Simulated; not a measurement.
**CuS: a two-dimensional strain map**

Aim: for CuS, strain the cell in the xy plane and along z independently.

Method: DFT PBEsol, scalar-relativistic, plane waves, PAW.

### 1 The system as given

It takes space group F-43m (No. 216, cubic). The conventional cell has a = 5.160 Å, b = 5.160 Å, c = 5.160 Å, α = 90.00°, β = 90.00°, γ = 90.00°. Around Cu (site symmetry -43m) lie 4 S at 2.23 Å. S (site symmetry -43m) has 4 Cu at 2.23 Å as nearest neighbours.

As a file:

```
Cu S
1.0
     0.00000    2.58003    2.58003
     2.58003    0.00000    2.58003
     2.58003    2.58003    0.00000
Cu S
1 1
Direct
  0.25000 0.25000 0.25000
  0.00000 0.00000 0.00000
```

It goes back to an entry of the Materials Project, which need not be the stable form.

No relaxation comes first: the listed cell is the starting point.

### 2 The reference cell

The reference gives a free energy of -7474.1117 eV, pressure -1.92 GPa, largest force 0.000 eV/Å and gap on the mesh none (metal). It was computed beforehand with the settings of the runs below.

### 3 The scan: a two-dimensional strain map

The cell is strained by p along both x and y and by q along z, with fractional coordinates fixed.

### 4 At p = -0.080, q = -0.080

File input.yaml:

```yaml
crystal:
  lattice:
    - [0.0, 2.3736277042, 2.3736277042]
    - [2.3736277042, 0.0, 2.3736277042]
    - [2.3736277042, 2.3736277042, 0.0]
  atoms:
    - { symbol: Cu, position: [0.25, 0.25, 0.25] }
    - { symbol: S, position: [0.0, 0.0, 0.0] }
basis:
  ecutwfc: 420
kpoints:
  mp_grid: { grid: [16, 16, 16] }
hamiltonian:
  xc: pbesol
scf:
  occupations: { method: gaussian, width: 0.15 }
output:
  forces: true
  stress: true
  eigenvalues: true
```

The program printed, cut to the lines that bear on the results:

```text
Warning: RAYON_NUM_THREADS=1 ignored (pool sized by the plan → 1); use --threads N
[...]
Pseudopotentials: kind: paw
Pseudopotential: Cu, paw, valence charge 19, recommended cutoff 420 eV (normal), Cu.paw
Pseudopotential: S, paw, valence charge 6, recommended cutoff 420 eV (normal), S.paw
Functional definition: PBEsol
[...]
Crystal: 2 atoms, lattice volume = 26.747 Å³
Basis set: ecut = 420 eV, 531 PW (Γ), exchange–correlation on 48×48×48 points (8 copies of the dense FFT grid, shifted against one another)
Bands: 17, of which v1, the nominal top of the filled ones, is band 13 counted from 1 (12 counted from 0)
Symmetry: 24 space group operations
Space group: F-43m (ITA 216), of the structure as read, at distance tolerance 3.0e-5 Å
k-points: 145 of 4096 (time reversal used)
[...]
SCF iter   1: F=—  HF=-7473.456870 eV  |F-HF|=—  |Δ(HF+E_count)|=         —  Δρ=1.50e-2  dr2=3.77e-2  ethr=1.77e-3  ⟨swp⟩=5.0  Hψ=12454  notcnv=0
[...]
SCF iter   8: F=-7473.446901 eV  HF=-7473.446901 eV  |F-HF|=2.79e-9  |Δ(HF+E_count)|=   5.88e-8  Δρ=5.85e-6  dr2=9.97e-9  ethr=4.00e-10  ⟨swp⟩=4.8  Hψ=8498  notcnv=0
the search or the solves at the SCF's close seem to have found levels that the self-consistency loop had missed (the run counts 1). By its estimate they hold under 1e-12 electrons; where the run keeps them, the occupations were computed again with them
[...]
SCF converged after 8 iterations
Free energy (F): -7473.446901 eV
[...]
E sigma→0 (E₀):  -7473.440289 eV
Entropy (-TS):   -0.013225 eV (-6.612 meV/atom)
Fermi energy:    12.688898 eV
[...]
--- Forces (eV/Å), atoms counted from 1 ---
  atom   1  Cu     0.00000000    -0.00000000     0.00000000
  atom   2  S      0.00000000    -0.00000000     0.00000000
[...]
--- Stress (GPa, compression-positive) ---
       38.593421      -0.000000      -0.000000
        0.000000      38.593421       0.000000
       -0.000000       0.000000      38.593421
  P = ⅓ Tr σ = 38.5934 GPa (385.934 kbar)
--- Band table (eV; the first three rows and the last of 145) ---
  k-point 0: bands = ["-100.6020", "-58.1260", "-58.1260", "-58.1260", "-3.1707", "6.8341", "6.8341", "6.8341", "8.8603", "8.8603", "14.5770", "14.5770", "14.5770", "17.5176", "19.7587", "19.7587", "19.7587"]
[...]
```

Run time: 4 s. Hardware: 1 thread of an x86-64 CPU, shared host; peak memory 0.39 GiB.

### 5 p = -0.080, q = 0.000

Edit input.yaml of step 4 so:

```diff
@@ -2,4 +2,4 @@
   lattice:
-    - [0.0, 2.3736277042, 2.3736277042]
-    - [2.3736277042, 0.0, 2.3736277042]
+    - [0.0, 2.3736277042, 2.5800301133]
+    - [2.3736277042, 0.0, 2.5800301133]
     - [2.3736277042, 2.3736277042, 0.0]
```

The program printed, cut to the lines that bear on the results:

```text
[...]
SCF converged after 8 iterations
Free energy (F): -7473.867403 eV
[...]
E sigma→0 (E₀):  -7473.860610 eV
Entropy (-TS):   -0.013587 eV (-6.794 meV/atom)
Fermi energy:    11.145015 eV
[...]
--- Forces (eV/Å), atoms counted from 1 ---
  atom   1  Cu     0.00000000    -0.00000000    -0.00000000
  atom   2  S      0.00000000    -0.00000000    -0.00000000
[...]
--- Stress (GPa, compression-positive) ---
       19.521667      -0.000000       0.000000
        0.000000      19.521667       0.000000
        0.000000       0.000000      20.022807
  P = ⅓ Tr σ = 19.6887 GPa (196.887 kbar)
--- Band table (eV; the first three rows and the last of 349) ---
  k-point 0: bands = ["-101.7358", "-59.2989", "-59.2366", "-59.2366", "-4.0146", "5.8489", "5.9238", "5.9238", "7.6584", "7.8875", "12.5619", "12.8679", "12.8679", "15.4487", "18.0788", "18.3988", "18.3988"]
[...]
```

Run time: 8.2 s. Hardware: 1 thread of an x86-64 CPU, shared host; peak memory 0.5 GiB.

### 6 p = -0.080, q = 0.080

Edit input.yaml of step 5 so:

```diff
@@ -2,4 +2,4 @@
   lattice:
-    - [0.0, 2.3736277042, 2.5800301133]
-    - [2.3736277042, 0.0, 2.5800301133]
+    - [0.0, 2.3736277042, 2.7864325224]
+    - [2.3736277042, 0.0, 2.7864325224]
     - [2.3736277042, 2.3736277042, 0.0]
```

The program printed, cut to the lines that bear on the results:

```text
[...]
SCF converged after 6 iterations
Free energy (F): -7474.047002 eV
[...]
E sigma→0 (E₀):  -7474.039734 eV
Entropy (-TS):   -0.014536 eV (-7.268 meV/atom)
Fermi energy:    9.849059 eV
[...]
--- Forces (eV/Å), atoms counted from 1 ---
  atom   1  Cu    -0.00000000    -0.00000000    -0.00000000
  atom   2  S      0.00000000    -0.00000000    -0.00000000
[...]
--- Stress (GPa, compression-positive) ---
        7.133632       0.000000      -0.000000
        0.000000       7.133632       0.000000
        0.000000       0.000000       5.302390
  P = ⅓ Tr σ = 6.5232 GPa (65.232 kbar)
--- Band table (eV; the first three rows and the last of 349) ---
  k-point 0: bands = ["-102.6734", "-60.2673", "-60.1588", "-60.1588", "-4.7287", "5.0477", "5.2218", "5.2218", "6.6704", "7.0573", "10.7309", "11.3941", "11.3941", "13.6255", "16.7783", "17.3041", "17.3041"]
[...]
```

Run time: 7.9 s. Hardware: 1 thread of an x86-64 CPU, shared host; peak memory 0.5 GiB.

### 7 At p = 0.000, q = -0.080

Edit input.yaml of step 6 so:

```diff
@@ -2,5 +2,5 @@
   lattice:
-    - [0.0, 2.3736277042, 2.7864325224]
-    - [2.3736277042, 0.0, 2.7864325224]
-    - [2.3736277042, 2.3736277042, 0.0]
+    - [0.0, 2.5800301133, 2.3736277042]
+    - [2.5800301133, 0.0, 2.3736277042]
+    - [2.5800301133, 2.5800301133, 0.0]
   atoms:
```

The program printed, cut to the lines that bear on the results:

```text
Warning: RAYON_NUM_THREADS=1 ignored (pool sized by the plan → 1); use --threads N
[...]
[... 4 set-up lines as earlier in the session ...]
[...]
Crystal: 2 atoms, lattice volume = 31.600 Å³
Basis set: ecut = 420 eV, 603 PW (Γ), exchange–correlation on 48×48×50 points (8 copies of the dense FFT grid, shifted against one another)
Bands: 17, of which v1, the nominal top of the filled ones, is band 13 counted from 1 (12 counted from 0)
Symmetry: 8 space group operations
Space group: I-4m2 (ITA 119), of the structure as read, at distance tolerance 3.2e-5 Å
k-points: 349 of 4096 (time reversal used)
[...]
SCF iter   1: F=—  HF=-7474.074858 eV  |F-HF|=—  |Δ(HF+E_count)|=         —  Δρ=1.19e-2  dr2=2.77e-2  ethr=1.77e-3  ⟨swp⟩=5.0  Hψ=29876  notcnv=0
[...]
SCF iter   7: F=-7474.067406 eV  HF=-7474.067406 eV  |F-HF|=9.66e-9  |Δ(HF+E_count)|=   3.24e-8  Δρ=6.72e-6  dr2=1.05e-8  ethr=4.00e-10  ⟨swp⟩=4.5  Hψ=19919  notcnv=0
[...]
SCF converged after 7 iterations
Free energy (F): -7474.067406 eV
[...]
E sigma→0 (E₀):  -7474.059411 eV
Entropy (-TS):   -0.015990 eV (-7.995 meV/atom)
Fermi energy:    9.716501 eV
[...]
--- Forces (eV/Å), atoms counted from 1 ---
  atom   1  Cu     0.00000000     0.00000000    -0.00000000
  atom   2  S     -0.00000000     0.00000000    -0.00000000
[...]
--- Stress (GPa, compression-positive) ---
        6.417902       0.000000      -0.000000
        0.000000       6.417902       0.000000
       -0.000000       0.000000       7.540811
  P = ⅓ Tr σ = 6.7922 GPa (67.922 kbar)
--- Band table (eV; the first three rows and the last of 349) ---
  k-point 0: bands = ["-102.8205", "-60.3615", "-60.3615", "-60.3003", "-4.7990", "4.9712", "4.9712", "5.0111", "6.6370", "6.8239", "11.0922", "11.0922", "11.2558", "13.5414", "16.7959", "16.7959", "17.0482"]
[...]
```

Run time: 7.5 s. Hardware: 1 thread of an x86-64 CPU, shared host; peak memory 0.5 GiB.

### 8 Point p = 0.000, q = 0.080

Edit input.yaml of step 7 so:

```diff
@@ -2,4 +2,4 @@
   lattice:
-    - [0.0, 2.5800301133, 2.3736277042]
-    - [2.5800301133, 0.0, 2.3736277042]
+    - [0.0, 2.5800301133, 2.7864325224]
+    - [2.5800301133, 0.0, 2.7864325224]
     - [2.5800301133, 2.5800301133, 0.0]
```

The program printed, cut to the lines that bear on the results:

```text
Warning: RAYON_NUM_THREADS=1 ignored (pool sized by the plan → 1); use --threads N
[...]
[... 4 set-up lines as earlier in the session ...]
[...]
Crystal: 2 atoms, lattice volume = 37.096 Å³
Basis set: ecut = 420 eV, 717 PW (Γ), exchange–correlation on 54×54×50 points (8 copies of the dense FFT grid, shifted against one another)
Bands: 17, of which v1, the nominal top of the filled ones, is band 13 counted from 1 (12 counted from 0)
[... 1 set-up line as earlier in the session ...]
Space group: I-4m2 (ITA 119), of the structure as read, at distance tolerance 3.3e-5 Å
k-points: 349 of 4096 (time reversal used)
[...]
SCF iter   1: F=—  HF=-7474.020090 eV  |F-HF|=—  |Δ(HF+E_count)|=         —  Δρ=9.63e-3  dr2=2.21e-2  ethr=1.77e-3  ⟨swp⟩=5.0  Hψ=29420  notcnv=0
[...]
SCF iter   7: F=-7474.014079 eV  HF=-7474.014079 eV  |F-HF|=1.65e-8  |Δ(HF+E_count)|=   1.64e-8  Δρ=7.79e-6  dr2=1.68e-8  ethr=4.00e-10  ⟨swp⟩=4.3  Hψ=18910  notcnv=0
[...]
SCF converged after 7 iterations
Free energy (F): -7474.014079 eV
[...]
E sigma→0 (E₀):  -7474.004072 eV
Entropy (-TS):   -0.020013 eV (-10.007 meV/atom)
Fermi energy:    7.278980 eV
[...]
--- Forces (eV/Å), atoms counted from 1 ---
  atom   1  Cu    -0.00000000     0.00000000     0.00000000
  atom   2  S     -0.00000000    -0.00000000    -0.00000000
[...]
--- Stress (GPa, compression-positive) ---
       -7.082189      -0.000000       0.000000
       -0.000000      -7.082189       0.000000
        0.000000       0.000000      -9.147347
  P = ⅓ Tr σ = -7.7706 GPa (-77.706 kbar)
--- Band table (eV; the first three rows and the last of 349) ---
  k-point 0: bands = ["-104.7056", "-62.2617", "-62.2108", "-62.2108", "-6.1623", "3.3629", "3.4193", "3.4193", "4.8376", "4.9753", "8.2592", "8.4662", "8.4662", "10.2721", "14.3238", "14.4914", "14.4914"]
[...]
```

Wall time 9.1 s (1 thread of an x86-64 CPU, shared host); peak memory 0.53 GiB.

### 9 Point p = 0.080, q = -0.080

Edit input.yaml of step 8 so:

```diff
@@ -2,5 +2,5 @@
   lattice:
-    - [0.0, 2.5800301133, 2.7864325224]
-    - [2.5800301133, 0.0, 2.7864325224]
-    - [2.5800301133, 2.5800301133, 0.0]
+    - [0.0, 2.7864325224, 2.3736277042]
+    - [2.7864325224, 0.0, 2.3736277042]
+    - [2.7864325224, 2.7864325224, 0.0]
   atoms:
```

The program printed, cut to the lines that bear on the results:

```text
Warning: RAYON_NUM_THREADS=1 ignored (pool sized by the plan → 1); use --threads N
[...]
[... 4 set-up lines as earlier in the session ...]
[...]
Crystal: 2 atoms, lattice volume = 36.859 Å³
Basis set: ecut = 420 eV, 739 PW (Γ), exchange–correlation on 50×50×54 points (8 copies of the dense FFT grid, shifted against one another)
Bands: 17, of which v1, the nominal top of the filled ones, is band 13 counted from 1 (12 counted from 0)
[... 2 set-up lines as earlier in the session ...]
k-points: 349 of 4096 (time reversal used)
[...]
SCF iter   1: F=—  HF=-7473.989793 eV  |F-HF|=—  |Δ(HF+E_count)|=         —  Δρ=9.28e-3  dr2=2.05e-2  ethr=1.77e-3  ⟨swp⟩=5.0  Hψ=29519  notcnv=0
[...]
SCF iter   6: F=-7473.983809 eV  HF=-7473.983809 eV  |F-HF|=5.89e-10  |Δ(HF+E_count)|=   5.69e-9  Δρ=1.73e-6  dr2=4.19e-10  ethr=4.00e-10  ⟨swp⟩=5.3  Hψ=25657  notcnv=0
[...]
SCF converged after 6 iterations
Free energy (F): -7473.983809 eV
[...]
E sigma→0 (E₀):  -7473.974212 eV
Entropy (-TS):   -0.019195 eV (-9.597 meV/atom)
Fermi energy:    7.387310 eV
[...]
--- Forces (eV/Å), atoms counted from 1 ---
  atom   1  Cu     0.00000000    -0.00000000    -0.00000000
  atom   2  S      0.00000000     0.00000000     0.00000000
[...]
--- Stress (GPa, compression-positive) ---
       -9.339026      -0.000000      -0.000000
       -0.000000      -9.339026      -0.000000
       -0.000000      -0.000000      -4.873988
  P = ⅓ Tr σ = -7.8507 GPa (-78.507 kbar)
--- Band table (eV; the first three rows and the last of 349) ---
  k-point 0: bands = ["-104.5910", "-62.1503", "-62.1503", "-62.0407", "-6.0831", "3.5360", "3.5360", "3.5864", "4.8771", "5.1400", "8.3551", "8.3551", "8.5774", "10.3635", "14.5731", "14.5731", "14.8844"]
[...]
```

It took 8.8 s on 1 thread of an x86-64 CPU, shared host; peak memory 0.53 GiB.

### 10 At p = 0.080, q = 0.000

Edit input.yaml of step 9 so:

```diff
@@ -2,4 +2,4 @@
   lattice:
-    - [0.0, 2.7864325224, 2.3736277042]
-    - [2.7864325224, 0.0, 2.3736277042]
+    - [0.0, 2.7864325224, 2.5800301133]
+    - [2.7864325224, 0.0, 2.5800301133]
     - [2.7864325224, 2.7864325224, 0.0]
```

The program printed, cut to the lines that bear on the results:

```text
[...]
SCF converged after 6 iterations
Free energy (F): -7473.833278 eV
[...]
E sigma→0 (E₀):  -7473.822079 eV
Entropy (-TS):   -0.022397 eV (-11.199 meV/atom)
Fermi energy:    6.240240 eV
[...]
--- Forces (eV/Å), atoms counted from 1 ---
  atom   1  Cu     0.00000000     0.00000000     0.00000000
  atom   2  S      0.00000000     0.00000000    -0.00000000
[...]
--- Stress (GPa, compression-positive) ---
      -12.202524       0.000000       0.000000
       -0.000000     -12.202524      -0.000000
        0.000000      -0.000000      -9.905657
  P = ⅓ Tr σ = -11.4369 GPa (-114.369 kbar)
--- Band table (eV; the first three rows and the last of 349) ---
  k-point 0: bands = ["-105.5266", "-63.0682", "-63.0682", "-63.0153", "-6.7520", "2.7078", "2.7078", "2.7377", "4.0472", "4.1637", "7.1893", "7.1893", "7.3109", "8.8926", "13.3454", "13.3454", "13.4719"]
[...]
```

Run time: 8.8 s. Hardware: 1 thread of an x86-64 CPU, shared host; peak memory 0.55 GiB.

### 11 Results of the scan

Energy above the undisturbed cell in meV/atom; points alike by symmetry are filled in, and a dash was not computed:

| p \ q | -0.080 | -0.040 | 0.000 | 0.040 | 0.080 |
| --- | --- | --- | --- | --- | --- |
| -0.080 | 332.4 | – | 122.1 | – | 32.3 |
| -0.040 | – | – | – | – | – |
| 0.000 | 22.1 | – | 0.0 | – | 48.8 |
| 0.040 | – | – | – | – | – |
| 0.080 | 63.9 | – | 139.2 | – | – |

Pressure in GPa:

| p \ q | -0.080 | -0.040 | 0.000 | 0.040 | 0.080 |
| --- | --- | --- | --- | --- | --- |
| -0.080 | 38.6 | – | 19.7 | – | 6.5 |
| -0.040 | – | – | – | – | – |
| 0.000 | 6.8 | – | -1.9 | – | -7.8 |
| 0.040 | – | – | – | – | – |
| 0.080 | -7.9 | – | -11.4 | – | – |

### 12 Results

| quantity | value |
| --- | --- |
| highest point | 332.4 meV/atom at (p, q) = (-0.080, -0.080) |
| lowest point away from the origin | 22.1 meV/atom at (0.000, -0.080) |

In words: No computed point lies below the origin. Spin polarisation is off in the runs that give these values; a magnetic solution could lie lower.
